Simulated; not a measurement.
# WSe2: two normal modes frozen in

A grid of calculations on WSe2 (P-6m2, No. 187; 3 atoms in the cell), to see where the energy is lowest and how it rises around there.

Program: an electronic-structure code. Level of theory: DFT LDA, scalar-relativistic, plane waves, PAW. These are calculated values, not measurements.

7 further runs of the same task are left out: 7 set aside as unsound or not needed.

## (1) The starting structure

The structure is hexagonal, space group P-6m2 (No. 187). Conventional cell: a = 3.318 Å, b = 3.318 Å, c = 16.658 Å, α = 90.00°, β = 90.00°, γ = 120.00°. Around W (site symmetry -6m2) lie 6 Se at 2.54 Å. Se (site symmetry 3m) has 3 W at 2.54 Å as nearest neighbours.

As a file:

```
W Se
1.0
     3.31794    0.00000    0.00000
    -1.65897    2.87342    0.00000
     0.00000    0.00000   16.65814
W Se
1 2
Cartesian
  0.0000 0.0000 0.0000
  0.0000 1.9156 1.6623
  0.0000 1.9156 14.9959
```

The structure comes from the Materials Project (structure only).

## (2) Quick check of gap, pressure and forces

The input, input.yaml:

```yaml
crystal:
  lattice:
    - [3.3179375931, 0.0, 0.0]
    - [-1.6589687966, 2.8734182438, 0.0]
    - [0.0, 0.0, 16.65814242]
  atoms:
    - { symbol: W, position: [0.0, 0.0, 0.0] }
    - { symbol: Se, position: [0.33333333, 0.66666667, 0.09978652] }
    - { symbol: Se, position: [0.33333333, 0.66666667, 0.90021348] }
basis:
  ecutwfc: 420
kpoints:
  mp_grid: { grid: [6, 6, 1] }
hamiltonian:
  xc: lda
  pseudopotentials: { kind: paw, paw: { folder: soft_1 } }
scf:
  occupations: { method: gaussian, width: 0.1 }
output:
  forces: true
  stress: true
  eigenvalues: true
```

Run with:

```sh
$ dft run input.yaml --threads 1 --pin off --max-ram 2048MiB --backend cpu --events-out ev --progress --plain --runs-dir out
```

Log, cut to the lines that bear on the results:

```text
Warning: <dir> the record states the generating functional pbe (its physics header spells it `PBE`), which answers neither for hamiltonian.xc's functional nor for the lda family's — results may be inconsistent (PPs are generated against a specific XC)
[...]
Warning: RAYON_NUM_THREADS=1 ignored (pool sized by the plan → 1); use --threads N
[...]
Pseudopotentials: kind: paw
Pseudopotential: W, paw, valence charge 14, recommended cutoff 420 eV (normal), <dir>
Pseudopotential: Se, paw, valence charge 16, recommended cutoff 420 eV (normal), <dir>
Functional definition: SPW92
[...]
Crystal: 3 atoms, lattice volume = 158.816 Å³
Basis set: ecut = 420 eV, 3163 PW (Γ)
Bands: 28, of which v1, the nominal top of the filled ones, is band 23 counted from 1 (22 counted from 0)
Symmetry: 12 space group operations
[...]
SCF iter   1: F=—  HF=-20899.231056 eV  |F-HF|=—  |Δ(HF+E_count)|=         —  Δρ=2.10e-2  dr2=1.11e0  ethr=2.38e-3  ⟨swp⟩=1.0  Hψ=1176  notcnv=0
[...]
SCF iter   9: F=-20898.862381 eV  HF=-20898.862381 eV  |F-HF|=4.37e-9  |Δ(HF+E_count)|=   8.84e-8  Δρ=1.56e-6  dr2=7.81e-9  ethr=2.17e-10  ⟨swp⟩=6.9  Hψ=828  notcnv=0
[...]
SCF converged after 9 iterations
Free energy (F): -20898.862381 eV
[...]
E sigma→0 (E₀):  -20898.862381 eV
Fermi energy:    1.992832 eV
[...]
--- Forces (eV/Å), atoms counted from 1 ---
  atom   1  W      0.00000000    -0.00000000     0.00000000
  atom   2  Se    -0.00000000     0.00000000    -0.41928180
  atom   3  Se    -0.00000000     0.00000000     0.41928180
[...]
--- Stress (GPa, compression-positive) ---
       -2.403629       0.000000      -0.000000
        0.000000      -2.403629       0.000000
       -0.000000       0.000000      -1.406047
  P = ⅓ Tr σ = -2.0711 GPa (-20.711 kbar)
--- Band table (eV; the first three rows and the last of 7) ---
[... band rows left out ...]
[...]
```

Run time: 5.3 s. Hardware: 1 thread of Arm Neoverse N1, shared host; peak memory 0.33 GiB.

The probe gives pressure -2.1 GPa, largest force 0.42 eV/Å, gap on this mesh 1.51 eV. By this gap the next run takes a mesh of 9×9×2 and a smearing of 0.02 eV.

## (3) The relaxation

Edit input.yaml of step 2 so:

```diff
@@ -12,3 +12,3 @@
 kpoints:
-  mp_grid: { grid: [6, 6, 1] }
+  mp_grid: { grid: [9, 9, 2] }
 hamiltonian:
@@ -17,3 +17,3 @@
 scf:
-  occupations: { method: gaussian, width: 0.1 }
+  occupations: { method: gaussian, width: 0.02 }
 output:
@@ -22 +22,6 @@
   eigenvalues: true
+relax:
+  adjacent_minimum: "off"
+  f_tol: 0.005
+  max_steps: 80
+  cell: { stress_tol: 0.05 }
```

Run with:

```sh
$ dft run input.yaml --threads 1 --pin off --max-ram 2048MiB --backend cpu --events-out ev --progress --plain --runs-dir out
```

Log:

```text
Warning: <dir> the record states the generating functional pbe (its physics header spells it `PBE`), which answers neither for hamiltonian.xc's functional nor for the lda family's — results may be inconsistent (PPs are generated against a specific XC)
Warning: <dir> the record states the generating functional pbe (its physics header spells it `PBE`), which answers neither for hamiltonian.xc's functional nor for the lda family's — results may be inconsistent (PPs are generated against a specific XC)
Warning: RAYON_NUM_THREADS=1 ignored (pool sized by the plan → 1); use --threads N
Engine: dft, aarch64-unknown-linux-gnu
Pseudopotentials: kind: paw
Pseudopotential: W, paw, valence charge 14, recommended cutoff 420 eV (normal), <dir>
Pseudopotential: Se, paw, valence charge 16, recommended cutoff 420 eV (normal), <dir>
Functional definition: SPW92
  exchange = slater_x
  correlation = pw_c
Crystal: 3 atoms, lattice volume = 158.816 Å³
Basis set: ecut = 420 eV, 3163 PW (Γ)
Bands: 28, of which v1, the nominal top of the filled ones, is band 23 counted from 1 (22 counted from 0)
Symmetry: 12 space group operations
Space group: P-6m2 (ITA 187), of the structure as read, at distance tolerance 5.4e-5 Å
k-points: 24 of 162 (time reversal used)
Non-local potential: W, projectors of the file, l = 0: 3, l = 1: 2, l = 2: 2, l = 3: 1
Non-local potential: Se, projectors of the file, l = 0: 2, l = 1: 2, l = 2: 3, l = 3: 1
PAW form: soft (Blöchl's): semilocal exchange-correlation on the pseudo side does not see the compensation charge
PAW frozen core: W, regenerated for the run's functional, and the local potential with it (the file was generated under x = pbe(κ = 0.804, μ = 0.2195149727645171), c = pbe(β = 0.06672455060314922))
PAW frozen core: Se, regenerated for the run's functional, and the local potential with it (the file was generated under x = pbe(κ = 0.804, μ = 0.2195149727645171), c = pbe(β = 0.06672455060314922))
PAW one-centre angular grid: W, 590 points (default); XC on 64 Gauss nodes
PAW one-centre angular grid: Se, 590 points (default); XC on 64 Gauss nodes
Initial density: superposition of atomic densities (neutral atoms: chi_scale 0, normalization atom)
Initial wavefunctions: pseudopotential atomic-orbital guess
Functional: x = slater, c = lda
iter 1 solved again at ethr=2.39e-3 eV; its pass at ethr=3.10e-3 eV (dr2=1.10e0 eV) is discarded
SCF iter   1: F=—  HF=-20899.234112 eV  |F-HF|=—  |Δ(HF+E_count)|=         —  Δρ=2.10e-2  dr2=1.12e0  ethr=2.39e-3  ⟨swp⟩=1.0  Hψ=4098  notcnv=0
preconditioner: auto → Resta (q_TF=auto, 2.219 Å⁻¹)  ε∞=2.9  [insulator: Δε(μ)=1.425 eV  Ē_g=8.976 eV  σ=0.020 eV  W_gap=1.00  n_scr=28 (ndim 8)  ℏωp=12.5 eV  f_vac=0.594  D(μ)=0.00/eV (n_scr^D=0)  ε∞_Penn≈2.9  vacuum switching on, ρ_ref=5.8e-3 e/Å³]
SCF iter   2: F=—  HF=-20898.931923 eV  |F-HF|=—  |Δ(HF+E_count)|=   3.02e-1  Δρ=1.07e-2  dr2=1.91e-1  ethr=2.39e-3  ⟨swp⟩=2.8  Hψ=967  notcnv=0
SCF iter   3: F=—  HF=-20898.872605 eV  |F-HF|=—  |Δ(HF+E_count)|=   5.93e-2  Δρ=3.25e-3  dr2=5.46e-2  ethr=4.16e-4  ⟨swp⟩=3.3  Hψ=1202  notcnv=0  defer=6
SCF iter   4: F=—  HF=-20898.865858 eV  |F-HF|=—  |Δ(HF+E_count)|=   6.75e-3  Δρ=1.58e-3  dr2=8.47e-3  ethr=1.19e-4  ⟨swp⟩=2.6  Hψ=1019  notcnv=0  defer=24
SCF iter   5: F=—  HF=-20898.864871 eV  |F-HF|=—  |Δ(HF+E_count)|=   9.88e-4  Δρ=4.29e-4  dr2=3.41e-4  ethr=1.84e-5  ⟨swp⟩=2.0  Hψ=884  notcnv=0  defer=24
SCF iter   6: F=—  HF=-20898.864964 eV  |F-HF|=—  |Δ(HF+E_count)|=   9.32e-5  Δρ=1.32e-4  dr2=3.59e-5  ethr=7.41e-7  ⟨swp⟩=2.0  Hψ=1067  notcnv=0  defer=24
SCF iter   7: F=—  HF=-20898.864935 eV  |F-HF|=—  |Δ(HF+E_count)|=   2.87e-5  Δρ=2.36e-5  dr2=1.50e-6  ethr=7.81e-8  ⟨swp⟩=2.8  Hψ=1158  notcnv=0  defer=24
iter 8 did not close the SCF: its close was put off until two iterations running show no level that it waits for move by more than its bar (scf_convergence_deferred on its scf_iter line)
SCF iter   8: F=-20898.864937 eV  HF=-20898.864936 eV  |F-HF|=9.73e-8  |Δ(HF+E_count)|=   1.45e-6  Δρ=5.78e-6  dr2=9.47e-8  ethr=2.17e-10  ⟨swp⟩=11.2  Hψ=3519  notcnv=0
iter 9 did not close the SCF: its close was put off until two iterations running show no level that it waits for move by more than its bar (scf_convergence_deferred on its scf_iter line)
SCF iter   9: F=-20898.864937 eV  HF=-20898.864937 eV  |F-HF|=3.93e-9  |Δ(HF+E_count)|=   1.05e-7  Δρ=1.24e-6  dr2=3.28e-9  ethr=2.06e-10  ⟨swp⟩=3.9  Hψ=2646  notcnv=0
SCF iter  10: F=-20898.864937 eV  HF=-20898.864937 eV  |F-HF|=2.22e-10  |Δ(HF+E_count)|=   4.79e-9  Δρ=2.62e-7  dr2=1.21e-10  ethr=7.13e-12  ⟨swp⟩=2.2  Hψ=1985  notcnv=0
SCF 1 converged in 10 iterations: F = -20898.864937 eV  dr2 = 1.21e-10
relax step   1: F+E_penalty+E_count = -20898.86493654 eV  Δ(F+E_penalty+E_count) = +0.000e0 eV  max|allowed force component| = 4.228e-1 eV/Å  Δτ_max = 0.0000 Å  P = -2.077 GPa  Ω = 158.816 Å³  (10 SCF iters, dr2 threshold 1.00e-7 eV, accepted)
Crystal: 3 atoms, lattice volume = 146.629 Å³
Basis set: ecut = 420 eV, 2911 PW (Γ)
Initial density: handed on by an earlier stage of this run
Initial wavefunctions: those handed on with the density
iter 1 solved again at ethr=2.51e-4 eV; its pass at ethr=3.10e-3 eV (dr2=1.16e-1 eV) is discarded
SCF iter   1: F=—  HF=-20898.900303 eV  |F-HF|=—  |Δ(HF+E_count)|=         —  Δρ=3.67e-3  dr2=1.18e-1  ethr=2.51e-4  ⟨swp⟩=1.8  Hψ=4219  notcnv=0
preconditioner: auto → none  [insulator: Δε(μ)=1.806 eV  Ē_g=9.188 eV  σ=0.020 eV  W_gap=1.00  n_scr=10 (ndim 8)  ℏωp=13.0 eV  f_vac=0.599  D(μ)=0.00/eV (n_scr^D=0)  ε∞_Penn≈3.0]
SCF iter   2: F=—  HF=-20898.965980 eV  |F-HF|=—  |Δ(HF+E_count)|=   6.57e-2  Δρ=9.31e-3  dr2=5.84e-1  ethr=2.51e-4  ⟨swp⟩=5.0  Hψ=1530  notcnv=0  defer=1  recentre
SCF iter   3: F=—  HF=-20898.882011 eV  |F-HF|=—  |Δ(HF+E_count)|=   8.40e-2  Δρ=1.09e-3  dr2=3.12e-3  ethr=2.51e-4  ⟨swp⟩=3.2  Hψ=1194  notcnv=0  defer=24
SCF iter   4: F=—  HF=-20898.881478 eV  |F-HF|=—  |Δ(HF+E_count)|=   5.33e-4  Δρ=3.16e-4  dr2=7.25e-5  ethr=6.79e-6  ⟨swp⟩=2.4  Hψ=1071  notcnv=0  defer=24
SCF iter   5: F=—  HF=-20898.881432 eV  |F-HF|=—  |Δ(HF+E_count)|=   4.63e-5  Δρ=7.94e-5  dr2=5.45e-6  ethr=1.58e-7  ⟨swp⟩=2.0  Hψ=1150  notcnv=0  defer=24
SCF iter   6: F=—  HF=-20898.881431 eV  |F-HF|=—  |Δ(HF+E_count)|=   4.19e-7  Δρ=2.86e-5  dr2=5.35e-7  ethr=1.18e-8  ⟨swp⟩=2.0  Hψ=1176  notcnv=0  defer=24
SCF iter   7: F=-20898.881431 eV  HF=-20898.881431 eV  |F-HF|=4.37e-10  |Δ(HF+E_count)|=   6.86e-8  Δρ=6.11e-6  dr2=1.40e-8  ethr=6.52e-10  ⟨swp⟩=11.7  Hψ=3307  notcnv=0
SCF 2 converged in 7 iterations: F = -20898.881431 eV  dr2 = 1.40e-8
relax step   2: F+E_penalty+E_count = -20898.88143124 eV  Δ(F+E_penalty+E_count) = -1.649e-2 eV  max|allowed force component| = 2.914e-1 eV/Å  Δτ_max = 0.0105 Å  P = +1.879 GPa  Ω = 146.629 Å³  energy of the carried Pulay correction = +1.112e-3 eV  (7 SCF iters, dr2 threshold 3.00e-7 eV, accepted)
Crystal: 3 atoms, lattice volume = 152.620 Å³
Basis set: ecut = 420 eV, 3043 PW (Γ)
iter 1 solved again at ethr=5.97e-5 eV; its pass at ethr=3.10e-3 eV (dr2=2.75e-2 eV) is discarded
SCF iter   1: F=—  HF=-20898.921092 eV  |F-HF|=—  |Δ(HF+E_count)|=         —  Δρ=1.80e-3  dr2=2.90e-2  ethr=5.97e-5  ⟨swp⟩=2.0  Hψ=4020  notcnv=0
preconditioner: auto → none  [insulator: Δε(μ)=1.733 eV  Ē_g=8.977 eV  σ=0.020 eV  W_gap=1.00  n_scr=16 (ndim 8)  ℏωp=12.8 eV  f_vac=0.602  D(μ)=0.00/eV (n_scr^D=0)  ε∞_Penn≈3.0]
SCF iter   2: F=—  HF=-20898.936622 eV  |F-HF|=—  |Δ(HF+E_count)|=   1.55e-2  Δρ=4.59e-3  dr2=1.41e-1  ethr=5.97e-5  ⟨swp⟩=4.8  Hψ=1403  notcnv=0  recentre
SCF iter   3: F=—  HF=-20898.916572 eV  |F-HF|=—  |Δ(HF+E_count)|=   2.01e-2  Δρ=5.88e-4  dr2=1.05e-3  ethr=5.97e-5  ⟨swp⟩=3.2  Hψ=1118  notcnv=0  defer=8
SCF iter   4: F=—  HF=-20898.916417 eV  |F-HF|=—  |Δ(HF+E_count)|=   1.54e-4  Δρ=2.09e-4  dr2=3.58e-5  ethr=2.29e-6  ⟨swp⟩=2.2  Hψ=952  notcnv=0  defer=10
SCF iter   5: F=—  HF=-20898.916371 eV  |F-HF|=—  |Δ(HF+E_count)|=   4.67e-5  Δρ=3.40e-5  dr2=1.04e-6  ethr=7.79e-8  ⟨swp⟩=2.4  Hψ=994  notcnv=0  defer=10
iter 6 did not close the SCF: its close was put off until two iterations running show no level that it waits for move by more than its bar (scf_convergence_deferred on its scf_iter line)
SCF iter   6: F=-20898.916371 eV  HF=-20898.916371 eV  |F-HF|=3.84e-8  |Δ(HF+E_count)|=   1.92e-8  Δρ=1.06e-5  dr2=9.00e-8  ethr=6.52e-10  ⟨swp⟩=10.4  Hψ=3350  notcnv=0
iter 7 did not close the SCF: its close was put off until two iterations running show no level that it waits for move by more than its bar (scf_convergence_deferred on its scf_iter line)
SCF iter   7: F=-20898.916371 eV  HF=-20898.916371 eV  |F-HF|=1.13e-10  |Δ(HF+E_count)|=   4.83e-9  Δρ=2.45e-6  dr2=3.00e-9  ethr=1.96e-10  ⟨swp⟩=3.2  Hψ=2693  notcnv=0
SCF iter   8: F=-20898.916371 eV  HF=-20898.916371 eV  |F-HF|=1.75e-10  |Δ(HF+E_count)|=  5.09e-10  Δρ=3.68e-7  dr2=1.18e-10  ethr=6.52e-12  ⟨swp⟩=1.4  Hψ=2006  notcnv=0
SCF 3 converged in 8 iterations: F = -20898.916371 eV  dr2 = 1.18e-10
relax step   3: F+E_penalty+E_count = -20898.91637060 eV  Δ(F+E_penalty+E_count) = -3.494e-2 eV  max|allowed force component| = 1.960e-2 eV/Å  Δτ_max = 0.0090 Å  P = -0.140 GPa  Ω = 152.620 Å³  energy of the carried Pulay correction = +5.546e-4 eV  (8 SCF iters, dr2 threshold 3.00e-7 eV, accepted)
Crystal: 3 atoms, lattice volume = 152.154 Å³
iter 1 solved again at ethr=3.52e-7 eV; its pass at ethr=3.10e-3 eV (dr2=1.62e-4 eV) is discarded
SCF iter   1: F=—  HF=-20898.916728 eV  |F-HF|=—  |Δ(HF+E_count)|=         —  Δρ=1.30e-4  dr2=1.50e-4  ethr=3.52e-7  ⟨swp⟩=3.0  Hψ=3711  notcnv=0
preconditioner: auto → none  [insulator: Δε(μ)=1.745 eV  Ē_g=8.992 eV  σ=0.020 eV  W_gap=1.00  n_scr=16 (ndim 8)  ℏωp=12.8 eV  f_vac=0.602  D(μ)=0.00/eV (n_scr^D=0)  ε∞_Penn≈3.0]
SCF iter   2: F=—  HF=-20898.916810 eV  |F-HF|=—  |Δ(HF+E_count)|=   8.12e-5  Δρ=3.26e-4  dr2=7.14e-4  ethr=3.26e-7  ⟨swp⟩=3.0  Hψ=1148  notcnv=0  recentre
SCF iter   3: F=—  HF=-20898.916709 eV  |F-HF|=—  |Δ(HF+E_count)|=   1.01e-4  Δρ=4.00e-5  dr2=2.11e-6  ethr=3.26e-7  ⟨swp⟩=2.0  Hψ=838  notcnv=0
SCF iter   4: F=—  HF=-20898.916661 eV  |F-HF|=—  |Δ(HF+E_count)|=   4.80e-5  Δρ=1.54e-5  dr2=1.74e-7  ethr=4.58e-9  ⟨swp⟩=2.1  Hψ=929  notcnv=0
SCF iter   5: F=-20898.916661 eV  HF=-20898.916661 eV  |F-HF|=3.86e-9  |Δ(HF+E_count)|=  9.35e-10  Δρ=2.60e-6  dr2=7.83e-9  ethr=1.68e-10  ⟨swp⟩=7.0  Hψ=3104  notcnv=0
SCF 4 converged in 5 iterations: F = -20898.916661 eV  dr2 = 7.83e-9
relax step   4: F+E_penalty+E_count = -20898.91666067 eV  Δ(F+E_penalty+E_count) = -2.901e-4 eV  max|allowed force component| = 4.825e-4 eV/Å  Δτ_max = 0.0009 Å  P = -0.004 GPa  Ω = 152.154 Å³  energy of the carried Pulay correction = +5.972e-4 eV  (5 SCF iters, dr2 threshold 7.71e-8 eV, accepted)
Initial wavefunctions: pseudopotential atomic-orbital guess (no wavefunctions were taken with the density)
iter 1 solved again at ethr=9.83e-8 eV; its pass at ethr=3.10e-3 eV (dr2=4.52e-5 eV) is discarded
SCF iter   1: F=—  HF=-20898.916125 eV  |F-HF|=—  |Δ(HF+E_count)|=         —  Δρ=3.79e-5  dr2=3.84e-7  ethr=9.83e-8  ⟨swp⟩=4.5  Hψ=5365  notcnv=0
SCF iter   2: F=—  HF=-20898.916078 eV  |F-HF|=—  |Δ(HF+E_count)|=   4.69e-5  Δρ=1.91e-5  dr2=1.90e-7  ethr=8.35e-10  ⟨swp⟩=2.5  Hψ=1233  notcnv=0
SCF iter   3: F=—  HF=-20898.916078 eV  |F-HF|=—  |Δ(HF+E_count)|=   2.65e-7  Δρ=1.74e-5  dr2=1.81e-6  ethr=4.13e-10  ⟨swp⟩=3.4  Hψ=1398  notcnv=0  recentre
SCF iter   4: F=—  HF=-20898.916078 eV  |F-HF|=—  |Δ(HF+E_count)|=   2.59e-7  Δρ=3.87e-6  dr2=7.59e-9  ethr=4.13e-10  ⟨swp⟩=3.1  Hψ=1391  notcnv=0
SCF iter   5: F=—  HF=-20898.916078 eV  |F-HF|=—  |Δ(HF+E_count)|=  5.60e-10  Δρ=4.37e-7  dr2=1.60e-10  ethr=1.65e-11  ⟨swp⟩=3.0  Hψ=1224  notcnv=0
SCF iter   6: F=-20898.916078 eV  HF=-20898.916078 eV  |F-HF|=7.28e-12  |Δ(HF+E_count)|=  2.55e-11  Δρ=1.73e-7  dr2=1.50e-11  ethr=1.00e-12  ⟨swp⟩=9.0  Hψ=3833  notcnv=0
SCF 5 converged in 6 iterations: F = -20898.916078 eV  dr2 = 1.50e-11
relax step   5: F+E_penalty+E_count = -20898.91607773 eV  Δ(F+E_penalty+E_count) = +5.829e-4 eV  max|allowed force component| = 2.629e-4 eV/Å  Δτ_max = 0.0000 Å  P = -0.004 GPa  Ω = 152.154 Å³  stress off target by 6.24e-3 GPa  SCF on the basis re-selected at this cell (its energy is not comparable with the rows above)  (6 SCF iters)
basis re-selected at this cell: Δ(F+E_penalty+E_count) = +5.829e-4 eV, ΔP = -0.000 GPa vs the last step (what re-selecting the basis moved, of the pressure what is left beyond the Pulay correction that the steps carried, after the strain that the cell walked since its last selection, with what the two solves' SCF thresholds leave and, on support functions, any second-order correction that the steps lacked; it is no measure of the basis error at this ecutwfc). This SCF's stress stands 6.24e-3 GPa from its target on what of the cell is left free (relax.cell.stress_tol is 5.00e-2 GPa) and its largest allowed force component is 2.63e-4 eV/Å (relax.f_tol is 5.00e-3 eV/Å): within both
SCF converged after 6 iterations
Free energy (F): -20898.916078 eV
Harris-Foulkes:  -20898.916078 eV  (|F-HF|=7.28e-12)
Internal energy: -20898.916078 eV  (E = F + TS)
E sigma→0 (E₀):  -20898.916078 eV
Fermi energy:    2.421560 eV
--- Per-component energies (eV) ---
  E_band       = -1353.836573
  E_kinetic    = 648.273850
  E_local      = -33548.491439  (includes V_loc(G=0)·N_el)
  E_nonlocal   = -719.956466
  E_hartree    = 16618.378728
  E_xc         = -436.883083
  E_vxc        = -414.603095  (∫ρ·V_xc dr)
  E_paw        = -12416.100939  (= ΣΔE_a)
  E_vpaw       = -555.816334  (= ΣTr[D̂ρ^β])
  E_aug_tail   = -0.000603  (compensation charges beyond the density's cutoff)
  E_ewald      = 8951.145905
  E_core_change = 4.717969  (= ΣΔE_core)
  E_smearing   = -0.000000  (= −TS)
  E_closure    = -0.000000  (closes the sum)
  Σ components = -20898.916078   (vs F -20898.916078, Δ=0.00e0)
--- Forces (eV/Å), atoms counted from 1 ---
  atom   1  W      0.00000000    -0.00000000     0.00000000
  atom   2  Se    -0.00000000    -0.00000000    -0.00026295
  atom   3  Se    -0.00000000     0.00000000     0.00026295
  max |Σ_I F_I| component: 6.48e-17 eV/Å
--- Stress (GPa, compression-positive) ---
       -0.006237       0.000000       0.000000
        0.000000      -0.006237      -0.000000
        0.000000      -0.000000      -0.000974
  P = ⅓ Tr σ = -0.0045 GPa (-0.045 kbar)
--- Band table (eV; the first three rows and the last of 24) ---
  k-point 0: bands = ["-72.3142", "-46.0966", "-46.0966", "-46.0959", "-46.0959", "-46.0650", "-46.0650", "-46.0637", "-46.0637", "-46.0524", "-46.0500", "-36.5978", "-36.4191", "-36.4191", "-13.4631", "-12.1376", "-4.8154", "-0.8073", "-0.8073", "-0.7256", "0.3852", "0.3852", "1.1065", "4.6865", "4.6865", "4.8847", "4.8847", "5.9780"]
  k-point 1: bands = ["-72.3142", "-46.0966", "-46.0966", "-46.0959", "-46.0959", "-46.0650", "-46.0650", "-46.0637", "-46.0637", "-46.0524", "-46.0500", "-36.5978", "-36.4191", "-36.4191", "-13.4631", "-12.1376", "-4.8154", "-0.8073", "-0.8073", "-0.7256", "0.3852", "0.3852", "1.1065", "4.6865", "4.6865", "4.8847", "4.8847", "6.0398"]
  k-point 2: bands = ["-72.3128", "-46.0965", "-46.0960", "-46.0960", "-46.0953", "-46.0651", "-46.0651", "-46.0641", "-46.0638", "-46.0521", "-46.0497", "-36.5910", "-36.4518", "-36.4266", "-13.2673", "-12.0410", "-4.5667", "-1.3540", "-1.1248", "-0.6142", "0.0701", "0.4103", "1.0602", "4.1231", "4.3029", "4.6372", "5.0055", "6.4694"]
  k-point 23: bands = ["-72.3002", "-46.0946", "-46.0931", "-46.0929", "-46.0928", "-46.0673", "-46.0663", "-46.0652", "-46.0649", "-46.0498", "-46.0471", "-36.6247", "-36.5937", "-36.5325", "-10.9964", "-10.9350", "-4.0281", "-3.8424", "-2.9311", "-2.1862", "-1.8108", "-0.8267", "1.5489", "3.2942", "4.3680", "5.2522", "6.7926", "7.3979"]
--- Relaxed structure (4 steps of the walk, 4 accepted, 1 SCFs on fresh bases) ---
  F+E_penalty+E_count = -20898.91607773 eV   max|allowed force component| = 2.629e-4 eV/Å   (the final SCF, on the basis selected at the relaxed cell)
  cell:  # Å, volume = 152.1535 Å³
    - [3.247387810023331, 2.8253804498436052e-11, 1.2974354778193854e-18]
    - [-1.6236939050361336, 2.8123203394059924, -6.487177389194706e-19]
    - [6.513945595362383e-18, -1.184856737678614e-32, 16.66031245681028]
  atoms:
    - { symbol: W, position: [3.7007434429898756e-17, 3.289549685743081e-17, -1.2284086150293808e-34] }
    - { symbol: Se, position: [0.33333333333333337, 0.6666666666666667, 0.09992802835139622] }
    - { symbol: Se, position: [0.33333333333333337, 0.6666666666666667, 0.9000719716486038] }
```

Run time: 95 s. Hardware: 1 thread of Arm Neoverse N1, shared host; peak memory 0.39 GiB.

Step by step:

| step | E - E(step 1) (eV/cell) | largest force component (eV/Å) | pressure (GPa) | volume (Å³) |
| --- | --- | --- | --- | --- |
| 1 | 0.0000 | 0.4228 | -2.08 | 158.82 |
| 2 | -0.0165 | 0.2914 | 1.88 | 146.63 |
| 3 | -0.0514 | 0.0196 | -0.14 | 152.62 |
| 4 | -0.0517 | 0.0005 | 0.00 | 152.15 |
| 5 | -0.0511 | 0.0003 | 0.00 | 152.15 |

Step 1 is the start. Step 5 repeats the geometry before it on a plane-wave basis chosen anew for that cell, so its energy need not be comparable with the rows above.

|  | before | after | change |
| --- | --- | --- | --- |
| a (Å) | 3.318 | 3.247 | -2.1 % |
| b (Å) | 3.318 | 3.247 | -2.1 % |
| c (Å) | 16.658 | 16.660 | 0.0 % |
| volume (Å³/atom) | 52.94 | 50.72 | -4.2 % |
| shortest distance (Å) | 2.536 | 2.507 | -1.1 % |
| space group (0.01 Å) | P-6m2 | P-6m2 | same |

Forces and stress were held to the start's 12 operations: a distortion of lower symmetry was not tested.

[end of part 1 of 4]
